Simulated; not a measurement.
# Zn2SbO3: one candidate of a structure search, part 2 of 3

The task: take a trial cell of Zn2SbO3 to zero force and stress.

DFT PBE, scalar-relativistic, plane waves, PAW. The steps go on from the part before.

### 3 Rough relaxation on the coarse mesh

The input, input.yaml:

```yaml
crystal:
  lattice:
    - [5.467241, 0.0, 0.0]
    - [-2.7336205, 4.7347696, 0.0]
    - [0.0, 0.0, 3.20518025]
  atoms:
    - { symbol: Zn, position: [0.66666667, 0.33333333, 0.5] }
    - { symbol: Zn, position: [0.33333333, 0.66666667, 0.5] }
    - { symbol: Sb, position: [0.0, 0.0, 0.5] }
    - { symbol: O, position: [0.0, 0.5, 0.0] }
    - { symbol: O, position: [0.5, 0.5, 0.0] }
    - { symbol: O, position: [0.5, 0.0, 0.0] }
basis:
  ecutwfc: 420
kpoints:
  mp_grid: { grid: [6, 6, 6] }
hamiltonian:
  xc: pbe
scf:
  occupations: { method: gaussian, width: 0.1 }
  lower_state_search: "off"
output:
  forces: true
  stress: true
  eigenvalues: true
relax:
  adjacent_minimum: "off"
  f_tol: 0.04
  max_steps: 70
  cell: { stress_tol: 0.4 }
```

The run is started by

```sh
dft run input.yaml --threads 1 --pin off --max-ram 2560MiB --backend cpu --events-out ev --progress --plain --runs-dir out
```

Standard output:

```text
Warning: RAYON_NUM_THREADS=1 ignored (pool sized by the plan → 1); use --threads N
Engine: dft, x86_64-unknown-linux-gnu
Pseudopotentials: kind: paw
Pseudopotential: Zn, paw, valence charge 12, recommended cutoff 420 eV (normal), Zn.paw
Pseudopotential: Sb, paw, valence charge 15, recommended cutoff 420 eV (normal), Sb.paw
Pseudopotential: O, paw, valence charge 6, recommended cutoff 420 eV (normal), O.paw
Functional definition: PBE
  parameter kappa = 0.804
  parameter beta = 0.06672455060314922
  exchange = pbe_x(kappa = kappa, mu = beta*pi^2/3)
  correlation = pbe_c(beta = beta)
Crystal: 6 atoms, lattice volume = 82.970 Å³
Basis set: ecut = 420 eV, 1601 PW (Γ), exchange–correlation on 80×80×48 points (8 copies of the dense FFT grid, shifted against one another)
Bands: 35, of which v1, the nominal top of the filled ones, is band 29 counted from 1 (28 counted from 0)
Symmetry: 24 space group operations
Space group: P6/mmm (ITA 191), of the structure as read, at distance tolerance 4.4e-5 Å
k-points: 28 of 216
Non-local potential: Zn, projectors of the file, l = 0: 2, l = 1: 2, l = 2: 3, l = 3: 1
Non-local potential: Sb, projectors of the file, l = 0: 2, l = 1: 2, l = 2: 2, l = 3: 2
Non-local potential: O, projectors of the file, l = 0: 2, l = 1: 2, l = 2: 1
PAW form: soft (Blöchl's): semilocal exchange-correlation on the pseudo side does not see the compensation charge
PAW one-centre angular grid: Zn, 590 points (default); XC on 64 Gauss nodes
PAW one-centre angular grid: Sb, 590 points (default); XC on 64 Gauss nodes
PAW one-centre angular grid: O, 110 points (default); XC on 64 Gauss nodes
Initial density: superposition of atomic densities (neutral atoms: chi_scale 0, normalization atom), corrected by the library's trained network
Initial wavefunctions: pseudopotential atomic-orbital guess
Functional: x = pbe(κ = 0.804, μ = 0.2195149727645171), c = pbe(β = 0.06672455060314922)
SCF iter   1: F=—  HF=-14819.453283 eV  |F-HF|=—  |Δ(HF+E_count)|=         —  Δρ=5.79e-3  dr2=2.71e-2  ethr=1.77e-3  ⟨swp⟩=7.0  Hψ=4448  notcnv=0
preconditioner: auto → Kerker (q_TF=auto, 2.563 Å⁻¹)  [metal: Δε(μ)=0.024 eV  Ē_g=14.359 eV  σ=0.100 eV  W_gap=0.14  n_scr=26 (ndim 8)  ℏωp=30.8 eV  f_vac=0.000  D(μ)=3.73/eV (n_scr^D=32)]
SCF iter   2: F=—  HF=-14819.448940 eV  |F-HF|=—  |Δ(HF+E_count)|=   4.34e-3  Δρ=2.79e-3  dr2=7.94e-3  ethr=4.76e-5  ⟨swp⟩=1.0  Hψ=1204  notcnv=0
SCF iter   3: F=—  HF=-14819.447378 eV  |F-HF|=—  |Δ(HF+E_count)|=   1.56e-3  Δρ=8.01e-4  dr2=6.34e-4  ethr=1.39e-5  ⟨swp⟩=2.3  Hψ=1492  notcnv=0
SCF iter   4: F=—  HF=-14819.447172 eV  |F-HF|=—  |Δ(HF+E_count)|=   2.07e-4  Δρ=4.30e-4  dr2=1.16e-4  ethr=1.11e-6  ⟨swp⟩=2.0  Hψ=1444  notcnv=0
SCF iter   5: F=—  HF=-14819.447155 eV  |F-HF|=—  |Δ(HF+E_count)|=   1.63e-5  Δρ=1.23e-4  dr2=1.65e-5  ethr=2.04e-7  ⟨swp⟩=2.0  Hψ=1626  notcnv=0
SCF iter   6: F=—  HF=-14819.447145 eV  |F-HF|=—  |Δ(HF+E_count)|=   1.04e-5  Δρ=5.64e-5  dr2=3.13e-6  ethr=2.90e-8  ⟨swp⟩=2.0  Hψ=1542  notcnv=0
SCF iter   7: F=—  HF=-14819.447146 eV  |F-HF|=—  |Δ(HF+E_count)|=   5.46e-7  Δρ=1.45e-5  dr2=2.15e-7  ethr=5.50e-9  ⟨swp⟩=2.5  Hψ=1735  notcnv=0
SCF iter   8: F=-14819.447146 eV  HF=-14819.447146 eV  |F-HF|=7.68e-9  |Δ(HF+E_count)|=   3.42e-8  Δρ=4.10e-6  dr2=1.79e-8  ethr=1.75e-10  ⟨swp⟩=7.9  Hψ=3924  notcnv=0
SCF 1 converged in 8 iterations: F = -14819.447146 eV  dr2 = 1.79e-8
relax step   1: F+E_penalty+E_count = -14819.44714556 eV  Δ(F+E_penalty+E_count) = +0.000e0 eV  max|allowed force component| = 1.388e-17 eV/Å  Δτ_max = 0.0000 Å  P = -11.848 GPa  Ω = 82.970 Å³  (8 SCF iters, dr2 threshold 1.00e-7 eV, accepted)
Crystal: 6 atoms, lattice volume = 80.028 Å³
Basis set: ecut = 420 eV, 1565 PW (Γ), exchange–correlation on 80×80×48 points (8 copies of the dense FFT grid, shifted against one another)
Initial density: handed on by an earlier stage of this run
Initial wavefunctions: those handed on with the density
iter 1 solved again at ethr=9.94e-5 eV; its pass at ethr=3.10e-3 eV (dr2=5.67e-2 eV) is discarded
SCF iter   1: F=—  HF=-14820.251161 eV  |F-HF|=—  |Δ(HF+E_count)|=         —  Δρ=9.46e-3  dr2=5.73e-2  ethr=9.94e-5  ⟨swp⟩=1.4  Hψ=5630  notcnv=0
preconditioner: auto → Kerker (q_TF=auto, 2.578 Å⁻¹)  [metal: Δε(μ)=0.017 eV  Ē_g=14.739 eV  σ=0.100 eV  W_gap=0.10  n_scr=26 (ndim 8)  ℏωp=31.3 eV  f_vac=0.000  D(μ)=3.21/eV (n_scr^D=32)]
SCF iter   2: F=—  HF=-14820.240784 eV  |F-HF|=—  |Δ(HF+E_count)|=   1.04e-2  Δρ=5.06e-3  dr2=1.94e-2  ethr=9.94e-5  ⟨swp⟩=1.0  Hψ=980  notcnv=0
SCF iter   3: F=—  HF=-14820.237041 eV  |F-HF|=—  |Δ(HF+E_count)|=   3.74e-3  Δρ=1.83e-3  dr2=1.91e-3  ethr=3.41e-5  ⟨swp⟩=2.0  Hψ=1551  notcnv=0
SCF iter   4: F=—  HF=-14820.235929 eV  |F-HF|=—  |Δ(HF+E_count)|=   1.11e-3  Δρ=7.47e-4  dr2=2.89e-4  ethr=3.34e-6  ⟨swp⟩=2.2  Hψ=1654  notcnv=0
SCF iter   5: F=—  HF=-14820.235947 eV  |F-HF|=—  |Δ(HF+E_count)|=   1.82e-5  Δρ=2.49e-4  dr2=4.92e-5  ethr=5.07e-7  ⟨swp⟩=2.0  Hψ=1666  notcnv=0
SCF iter   6: F=—  HF=-14820.235942 eV  |F-HF|=—  |Δ(HF+E_count)|=   5.19e-6  Δρ=5.70e-5  dr2=2.31e-6  ethr=8.64e-8  ⟨swp⟩=2.5  Hψ=1559  notcnv=0
SCF iter   7: F=-14820.235942 eV  HF=-14820.235942 eV  |F-HF|=1.83e-7  |Δ(HF+E_count)|=   1.55e-7  Δρ=1.39e-5  dr2=3.08e-7  ethr=1.05e-9  ⟨swp⟩=7.4  Hψ=5020  notcnv=0
SCF 2 converged in 7 iterations: F = -14820.235942 eV  dr2 = 3.08e-7
relax step   2: F+E_penalty+E_count = -14820.23594171 eV  Δ(F+E_penalty+E_count) = -7.888e-1 eV  max|allowed force component| = 4.626e-17 eV/Å  Δτ_max = 0.0000 Å  P = -8.638 GPa  Ω = 80.028 Å³  energy of the carried Pulay correction = +8.253e-3 eV  (7 SCF iters, dr2 threshold 6.00e-7 eV, accepted)
Crystal: 6 atoms, lattice volume = 76.041 Å³
Basis set: ecut = 420 eV, 1503 PW (Γ), exchange–correlation on 80×80×48 points (8 copies of the dense FFT grid, shifted against one another)
iter 1 solved again at ethr=5.47e-5 eV; its pass at ethr=3.10e-3 eV (dr2=3.12e-2 eV) is discarded
SCF iter   1: F=—  HF=-14820.700876 eV  |F-HF|=—  |Δ(HF+E_count)|=         —  Δρ=8.52e-3  dr2=3.26e-2  ethr=5.47e-5  ⟨swp⟩=2.0  Hψ=6606  notcnv=0
preconditioner: auto → Kerker (q_TF=auto, 2.600 Å⁻¹)  [metal: Δε(μ)=0.026 eV  Ē_g=15.156 eV  σ=0.100 eV  W_gap=0.15  n_scr=26 (ndim 8)  ℏωp=32.1 eV  f_vac=0.000  D(μ)=2.50/eV (n_scr^D=14)]
SCF iter   2: F=—  HF=-14820.693609 eV  |F-HF|=—  |Δ(HF+E_count)|=   7.27e-3  Δρ=4.44e-3  dr2=1.08e-2  ethr=5.47e-5  ⟨swp⟩=2.8  Hψ=1539  notcnv=0
SCF iter   3: F=—  HF=-14820.691135 eV  |F-HF|=—  |Δ(HF+E_count)|=   2.47e-3  Δρ=1.60e-3  dr2=1.39e-3  ethr=1.89e-5  ⟨swp⟩=2.0  Hψ=1632  notcnv=0
SCF iter   4: F=—  HF=-14820.690414 eV  |F-HF|=—  |Δ(HF+E_count)|=   7.21e-4  Δρ=6.30e-4  dr2=1.67e-4  ethr=2.43e-6  ⟨swp⟩=3.7  Hψ=2159  notcnv=0
SCF iter   5: F=—  HF=-14820.690430 eV  |F-HF|=—  |Δ(HF+E_count)|=   1.59e-5  Δρ=1.06e-4  dr2=1.01e-5  ethr=2.93e-7  ⟨swp⟩=2.1  Hψ=1575  notcnv=0
SCF iter   6: F=—  HF=-14820.690432 eV  |F-HF|=—  |Δ(HF+E_count)|=   2.11e-6  Δρ=2.59e-5  dr2=6.19e-7  ethr=1.77e-8  ⟨swp⟩=2.0  Hψ=1742  notcnv=0
SCF iter   7: F=-14820.690432 eV  HF=-14820.690432 eV  |F-HF|=4.98e-8  |Δ(HF+E_count)|=   7.35e-8  Δρ=6.92e-6  dr2=7.30e-8  ethr=1.05e-9  ⟨swp⟩=7.7  Hψ=5176  notcnv=0
SCF 3 converged in 7 iterations: F = -14820.690432 eV  dr2 = 7.30e-8
relax step   3: F+E_penalty+E_count = -14820.69043203 eV  Δ(F+E_penalty+E_count) = -4.545e-1 eV  max|allowed force component| = 4.086e-17 eV/Å  Δτ_max = 0.0000 Å  P = -2.226 GPa  Ω = 76.041 Å³  energy of the carried Pulay correction = +2.053e-2 eV  (7 SCF iters, dr2 threshold 6.00e-7 eV, accepted)
Crystal: 6 atoms, lattice volume = 75.955 Å³
Basis set: ecut = 420 eV, 1485 PW (Γ), exchange–correlation on 80×80×48 points (8 copies of the dense FFT grid, shifted against one another)
iter 1 solved again at ethr=1.10e-5 eV; its pass at ethr=3.10e-3 eV (dr2=6.30e-3 eV) is discarded
SCF iter   1: F=—  HF=-14820.727254 eV  |F-HF|=—  |Δ(HF+E_count)|=         —  Δρ=4.50e-3  dr2=6.82e-3  ethr=1.10e-5  ⟨swp⟩=2.9  Hψ=6810  notcnv=0
preconditioner: auto → Kerker (q_TF=auto, 2.601 Å⁻¹)  [metal: Δε(μ)=0.014 eV  Ē_g=15.175 eV  σ=0.100 eV  W_gap=0.08  n_scr=26 (ndim 8)  ℏωp=32.2 eV  f_vac=0.000  D(μ)=2.32/eV (n_scr^D=14)]
SCF iter   2: F=—  HF=-14820.725979 eV  |F-HF|=—  |Δ(HF+E_count)|=   1.28e-3  Δρ=2.30e-3  dr2=2.59e-3  ethr=1.10e-5  ⟨swp⟩=1.0  Hψ=980  notcnv=0
SCF iter   3: F=—  HF=-14820.725347 eV  |F-HF|=—  |Δ(HF+E_count)|=   6.31e-4  Δρ=4.83e-4  dr2=5.83e-5  ethr=4.54e-6  ⟨swp⟩=2.0  Hψ=1566  notcnv=0
SCF iter   4: F=—  HF=-14820.725373 eV  |F-HF|=—  |Δ(HF+E_count)|=   2.53e-5  Δρ=1.94e-4  dr2=2.56e-5  ethr=1.02e-7  ⟨swp⟩=3.1  Hψ=2231  notcnv=0
SCF iter   5: F=—  HF=-14820.725363 eV  |F-HF|=—  |Δ(HF+E_count)|=   9.93e-6  Δρ=7.15e-5  dr2=3.62e-6  ethr=4.49e-8  ⟨swp⟩=3.6  Hψ=2051  notcnv=0
SCF iter   6: F=-14820.725362 eV  HF=-14820.725362 eV  |F-HF|=3.71e-8  |Δ(HF+E_count)|=   4.25e-7  Δρ=2.02e-5  dr2=2.50e-7  ethr=1.05e-9  ⟨swp⟩=8.8  Hψ=5750  notcnv=0
SCF 4 converged in 6 iterations: F = -14820.725362 eV  dr2 = 2.50e-7
relax step   4: F+E_penalty+E_count = -14820.72536224 eV  Δ(F+E_penalty+E_count) = -3.493e-2 eV  max|allowed force component| = 7.247e-17 eV/Å  Δτ_max = 0.0000 Å  P = -0.896 GPa  Ω = 75.955 Å³  energy of the carried Pulay correction = +2.021e-2 eV  (6 SCF iters, dr2 threshold 6.00e-7 eV, accepted)
Crystal: 6 atoms, lattice volume = 74.774 Å³
Basis set: ecut = 420 eV, 1479 PW (Γ), exchange–correlation on 80×80×48 points (8 copies of the dense FFT grid, shifted against one another)
iter 1 solved again at ethr=5.44e-6 eV; its pass at ethr=3.10e-3 eV (dr2=3.10e-3 eV) is discarded
SCF iter   1: F=—  HF=-14820.736410 eV  |F-HF|=—  |Δ(HF+E_count)|=         —  Δρ=2.07e-3  dr2=2.55e-3  ethr=5.44e-6  ⟨swp⟩=2.2  Hψ=6033  notcnv=0
preconditioner: auto → Kerker (q_TF=auto, 2.608 Å⁻¹)  [metal: Δε(μ)=0.020 eV  Ē_g=15.281 eV  σ=0.100 eV  W_gap=0.11  n_scr=26 (ndim 8)  ℏωp=32.4 eV  f_vac=0.000  D(μ)=2.74/eV (n_scr^D=14)]
SCF iter   2: F=—  HF=-14820.736056 eV  |F-HF|=—  |Δ(HF+E_count)|=   3.54e-4  Δρ=8.64e-4  dr2=5.07e-4  ethr=4.47e-6  ⟨swp⟩=2.1  Hψ=1503  notcnv=0
SCF iter   3: F=—  HF=-14820.736007 eV  |F-HF|=—  |Δ(HF+E_count)|=   4.87e-5  Δρ=2.50e-4  dr2=6.61e-5  ethr=8.89e-7  ⟨swp⟩=2.1  Hψ=1594  notcnv=0
SCF iter   4: F=—  HF=-14820.735997 eV  |F-HF|=—  |Δ(HF+E_count)|=   1.09e-5  Δρ=1.40e-4  dr2=1.15e-5  ethr=1.16e-7  ⟨swp⟩=2.1  Hψ=1676  notcnv=0
SCF iter   5: F=—  HF=-14820.735998 eV  |F-HF|=—  |Δ(HF+E_count)|=   1.07e-6  Δρ=3.97e-5  dr2=8.44e-7  ethr=2.01e-8  ⟨swp⟩=2.7  Hψ=2016  notcnv=0
SCF iter   6: F=-14820.735997 eV  HF=-14820.735998 eV  |F-HF|=3.72e-8  |Δ(HF+E_count)|=   1.20e-7  Δρ=1.21e-5  dr2=7.07e-8  ethr=1.05e-9  ⟨swp⟩=8.3  Hψ=5494  notcnv=0
SCF 5 converged in 6 iterations: F = -14820.735997 eV  dr2 = 7.07e-8
relax step   5: F+E_penalty+E_count = -14820.73599749 eV  Δ(F+E_penalty+E_count) = -1.064e-2 eV  max|allowed force component| = 3.701e-17 eV/Å  Δτ_max = 0.0000 Å  P = +0.700 GPa  Ω = 74.774 Å³  energy of the carried Pulay correction = +2.447e-2 eV  (6 SCF iters, dr2 threshold 6.00e-7 eV, accepted)
Crystal: 6 atoms, lattice volume = 75.195 Å³
iter 1 solved again at ethr=2.66e-7 eV; its pass at ethr=3.10e-3 eV (dr2=1.52e-4 eV) is discarded
SCF iter   1: F=—  HF=-14820.735473 eV  |F-HF|=—  |Δ(HF+E_count)|=         —  Δρ=5.51e-4  dr2=1.88e-4  ethr=2.66e-7  ⟨swp⟩=3.0  Hψ=5618  notcnv=0
preconditioner: auto → Kerker (q_TF=auto, 2.605 Å⁻¹)  [metal: Δε(μ)=0.025 eV  Ē_g=15.208 eV  σ=0.100 eV  W_gap=0.14  n_scr=26 (ndim 8)  ℏωp=32.3 eV  f_vac=0.000  D(μ)=2.51/eV (n_scr^D=14)]
SCF iter   2: F=—  HF=-14820.735450 eV  |F-HF|=—  |Δ(HF+E_count)|=   2.28e-5  Δρ=2.24e-4  dr2=3.52e-5  ethr=2.66e-7  ⟨swp⟩=2.9  Hψ=1891  notcnv=0
SCF iter   3: F=—  HF=-14820.735444 eV  |F-HF|=—  |Δ(HF+E_count)|=   6.15e-6  Δρ=8.26e-5  dr2=6.20e-6  ethr=6.17e-8  ⟨swp⟩=2.0  Hψ=1549  notcnv=0
SCF iter   4: F=—  HF=-14820.735443 eV  |F-HF|=—  |Δ(HF+E_count)|=   8.70e-7  Δρ=4.27e-5  dr2=9.42e-7  ethr=1.09e-8  ⟨swp⟩=2.9  Hψ=2180  notcnv=0
iter 5 did not close the SCF: its close was put off for the readings that it lacked (scf_convergence_deferred on its scf_iter line)
SCF iter   5: F=-14820.735443 eV  HF=-14820.735443 eV  |F-HF|=2.27e-8  |Δ(HF+E_count)|=   6.85e-8  Δρ=8.15e-6  dr2=4.86e-8  ethr=1.65e-9  ⟨swp⟩=2.2  Hψ=1658  notcnv=0
SCF iter   6: F=-14820.735443 eV  HF=-14820.735443 eV  |F-HF|=2.29e-10  |Δ(HF+E_count)|=   1.15e-9  Δρ=2.17e-6  dr2=3.15e-9  ethr=8.53e-11  ⟨swp⟩=4.6  Hψ=4879  notcnv=0
SCF 6 converged in 6 iterations: F = -14820.735443 eV  dr2 = 3.15e-9
relax step   6: F+E_penalty+E_count = -14820.73544298 eV  Δ(F+E_penalty+E_count) = +5.545e-4 eV  max|allowed force component| = 7.247e-17 eV/Å  Δτ_max = 0.0000 Å  P = -0.007 GPa  Ω = 75.195 Å³  energy of the carried Pulay correction = +2.300e-2 eV  (6 SCF iters, dr2 threshold 6.00e-7 eV, accepted)
Basis set: ecut = 420 eV, 1485 PW (Γ), exchange–correlation on 80×80×40 points (8 copies of the dense FFT grid, shifted against one another)
Initial wavefunctions: pseudopotential atomic-orbital guess (no wavefunctions were taken with the density)
iter 1 solved again at ethr=1.05e-7 eV; its pass at ethr=3.10e-3 eV (dr2=5.99e-5 eV) is discarded
SCF iter   1: F=—  HF=-14820.725667 eV  |F-HF|=—  |Δ(HF+E_count)|=         —  Δρ=5.27e-4  dr2=2.49e-5  ethr=1.05e-7  ⟨swp⟩=2.9  Hψ=6662  notcnv=0
preconditioner: auto → Kerker (q_TF=auto, 2.605 Å⁻¹)  [metal: Δε(μ)=0.020 eV  Ē_g=15.236 eV  σ=0.100 eV  W_gap=0.11  n_scr=26 (ndim 8)  ℏωp=32.3 eV  f_vac=0.000  D(μ)=2.54/eV (n_scr^D=14)]
SCF iter   2: F=—  HF=-14820.725881 eV  |F-HF|=—  |Δ(HF+E_count)|=   2.14e-4  Δρ=3.39e-4  dr2=2.31e-5  ethr=4.36e-8  ⟨swp⟩=2.0  Hψ=1528  notcnv=0
SCF iter   3: F=—  HF=-14820.725967 eV  |F-HF|=—  |Δ(HF+E_count)|=   8.63e-5  Δρ=8.29e-5  dr2=9.97e-7  ethr=4.06e-8  ⟨swp⟩=2.0  Hψ=1333  notcnv=0
SCF iter   4: F=—  HF=-14820.725973 eV  |F-HF|=—  |Δ(HF+E_count)|=   6.10e-6  Δρ=1.46e-5  dr2=1.63e-7  ethr=1.75e-9  ⟨swp⟩=2.0  Hψ=1641  notcnv=0
SCF iter   5: F=—  HF=-14820.725973 eV  |F-HF|=—  |Δ(HF+E_count)|=   1.44e-7  Δρ=4.54e-6  dr2=8.92e-9  ethr=2.86e-10  ⟨swp⟩=2.0  Hψ=1518  notcnv=0
SCF iter   6: F=-14820.725973 eV  HF=-14820.725973 eV  |F-HF|=4.55e-10  |Δ(HF+E_count)|=   1.24e-8  Δρ=9.71e-7  dr2=4.11e-10  ethr=6.74e-12  ⟨swp⟩=4.7  Hψ=3377  notcnv=0
SCF 7 converged in 6 iterations: F = -14820.725973 eV  dr2 = 4.11e-10
relax step   7: F+E_penalty+E_count = -14820.72597323 eV  Δ(F+E_penalty+E_count) = +9.470e-3 eV  max|allowed force component| = 3.701e-17 eV/Å  Δτ_max = 0.0000 Å  P = -0.170 GPa  Ω = 75.195 Å³  stress off target by 3.75e-1 GPa  SCF on the basis re-selected at this cell (its energy is not comparable with the rows above)  (6 SCF iters)
basis re-selected at this cell: Δ(F+E_penalty+E_count) = +9.470e-3 eV, ΔP = -0.163 GPa vs the last step (what re-selecting the basis moved, of the pressure what is left beyond the Pulay correction that the steps carried, after the strain that the cell walked since its last selection, with what the two solves' SCF thresholds leave and, on support functions, any second-order correction that the steps lacked; it is no measure of the basis error at this ecutwfc). The dense FFT grid was sized anew with the basis: this SCF ran on 40×40×20 points, the steps before it on 40×40×24, so part of this shift can come from that change (see relax.cell in the input reference). This SCF's stress stands 3.75e-1 GPa from its target on what of the cell is left free (relax.cell.stress_tol is 4.00e-1 GPa) and its largest allowed force component is 3.70e-17 eV/Å (relax.f_tol is 4.00e-2 eV/Å): within both
SCF converged after 6 iterations
Free energy (F): -14820.725973 eV
Harris-Foulkes:  -14820.725973 eV  (|F-HF|=4.55e-10)
Internal energy: -14820.713243 eV  (E = F + TS)
E sigma→0 (E₀):  -14820.719608 eV
Entropy (-TS):   -0.012730 eV (-2.122 meV/atom)
Fermi energy:    9.798290 eV
--- Per-component energies (eV) ---
  E_band       = -13.543442
  E_kinetic    = 987.158508
  E_local      = -5360.776678  (includes V_loc(G=0)·N_el)
  E_nonlocal   = 1744.137626
  E_hartree    = 2249.781189
  E_xc         = -630.625704
  E_vxc        = -478.243967  (∫ρ·V_xc dr)
  E_paw        = -8710.921202  (= ΣΔE_a)
  E_vpaw       = -1405.387642  (= ΣTr[D̂ρ^β])
  E_aug_tail   = 0.006057  (compensation charges beyond the density's cutoff)
  E_ewald      = -5099.473038
  E_smearing   = -0.012730  (= −TS)
  E_closure    = 0.000000  (closes the sum)
  Σ components = -14820.725973   (vs F -14820.725973, Δ=0.00e0)
--- Forces (eV/Å), atoms counted from 1 ---
  atom   1  Zn     0.00000000    -0.00000000     0.00000000
  atom   2  Zn    -0.00000000     0.00000000     0.00000000
  atom   3  Sb    -0.00000000     0.00000000     0.00000000
  atom   4  O     -0.00000000    -0.00000000     0.00000000
  atom   5  O      0.00000000     0.00000000     0.00000000
  atom   6  O      0.00000000    -0.00000000     0.00000000
  max |Σ_I F_I| component: 4.63e-18 eV/Å
--- Stress (GPa, compression-positive) ---
       -0.068172      -0.000000       0.000000
       -0.000000      -0.068172      -0.000000
        0.000000      -0.000000      -0.374680
  P = ⅓ Tr σ = -0.1703 GPa (-1.703 kbar)
--- Band table (eV; the first three rows and the last of 28) ---
  k-point 0: bands = ["-19.9714", "-19.9714", "-19.9391", "-19.7243", "-19.7243", "-8.3900", "-7.1087", "-7.1087", "-0.5659", "2.3987", "3.6380", "3.6380", "4.2747", "4.2747", "4.3309", "4.6881", "4.6881", "4.8240", "4.8240", "5.3952", "5.3952", "5.3954", "7.9903", "8.7807", "8.7940", "8.7940", "9.6110", "9.6110", "11.6039", "11.6039", "12.1671", "15.6394", "15.6394", "17.7532", "18.3959"]
  k-point 1: bands = ["-19.9683", "-19.9683", "-19.8487", "-19.7542", "-19.7542", "-8.1817", "-7.0030", "-7.0030", "-0.1362", "2.8005", "3.7987", "3.7987", "4.1180", "4.1180", "4.3937", "4.3985", "4.3985", "4.8258", "4.8258", "5.4107", "5.9603", "5.9603", "6.6666", "8.6658", "8.6658", "8.8820", "9.0521", "9.0521", "11.5249", "11.5249", "13.3577", "14.1565", "16.6391", "16.6391", "16.9900"]
  k-point 2: bands = ["-19.9621", "-19.9621", "-19.8135", "-19.8135", "-19.6661", "-7.7173", "-6.7791", "-6.7791", "0.9471", "3.7292", "3.7292", "3.8264", "3.9030", "3.9030", "4.2443", "4.3758", "4.3758", "4.9964", "4.9964", "5.3617", "5.5173", "6.9065", "6.9065", "7.2384", "7.2384", "9.0940", "9.1261", "9.5454", "9.5454", "11.0213", "11.0213", "14.4698", "15.9626", "18.5150", "18.5150"]
  k-point 27: bands = ["-19.9590", "-19.9590", "-19.8431", "-19.8431", "-19.5737", "-7.0688", "-7.0688", "-6.6768", "2.5844", "3.4075", "3.4075", "3.7723", "3.8076", "3.8891", "3.8891", "4.5119", "4.7360", "4.7839", "4.7839", "5.4148", "5.5773", "5.5773", "7.0940", "7.4370", "7.4370", "8.3478", "8.3478", "9.1327", "9.7732", "11.7782", "11.7782", "15.3152", "15.3152", "17.6425", "17.6425"]
--- Relaxed structure (6 steps of the walk, 6 accepted, 1 SCFs on fresh bases) ---
  F+E_penalty+E_count = -14820.72597323 eV   max|allowed force component| = 3.701e-17 eV/Å   (the final SCF, on the basis selected at the relaxed cell)
  cell:  # Å, volume = 75.1946 Å³
    - [5.535861070858731, 0.0, 0.0]
    - [-2.7679305354293655, 4.794196319184987, 0.0]
    - [0.0, 0.0, 2.833256483097991]
  atoms:
    - { symbol: Zn, position: [0.6666666666666666, 0.3333333333333333, 0.49999999999999994] }
    - { symbol: Zn, position: [0.3333333333333333, 0.6666666666666666, 0.49999999999999994] }
    - { symbol: Sb, position: [2.3459496308700402e-35, 8.756707376411219e-36, 0.49999999999999994] }
    - { symbol: O, position: [2.7755575615628914e-17, 0.5, 0.0] }
    - { symbol: O, position: [0.5, 0.5, 0.0] }
    - { symbol: O, position: [0.49999999999999994, -4.547838347103893e-35, 0.0] }
```

Wall time 87 s (1 thread of Intel Xeon at 2.50GHz (Skylake/Cascade Lake), shared host); peak memory 0.43 GiB.

Step by step:

| step | energy from step 1 (eV/cell) | largest force component (eV/Å) | pressure (GPa) | volume (Å³) |
| --- | --- | --- | --- | --- |
| 1 | 0.0000 | 0.0000 | -11.85 | 82.97 |
| 2 | -0.7888 | 0.0000 | -8.64 | 80.03 |
| 3 | -1.2433 | 0.0000 | -2.23 | 76.04 |
| 4 | -1.2782 | 0.0000 | -0.90 | 75.95 |
| 5 | -1.2889 | 0.0000 | 0.70 | 74.77 |
| 6 | -1.2883 | 0.0000 | -0.01 | 75.19 |
| 7 | -1.2788 | 0.0000 | -0.17 | 75.19 |

Step 1 is the start. Step 7 repeats the geometry before it on a plane-wave basis chosen anew for that cell, so its energy need not be comparable with the rows above.

|  | before | after | change |
| --- | --- | --- | --- |
| a (Å) | 5.467 | 5.536 | +1.3 % |
| b (Å) | 5.467 | 5.536 | +1.3 % |
| c (Å) | 3.205 | 2.833 | -11.6 % |
| volume (Å³/atom) | 13.83 | 12.53 | -9.4 % |
| shortest distance (Å) | 2.249 | 2.136 | -5.1 % |
| space group (0.01 Å) | P6/mmm | P6/mmm | same |

Forces and stress were held to the start's 24 operations: a distortion of lower symmetry was not tested.

(Part 2 of 3 ends here.)
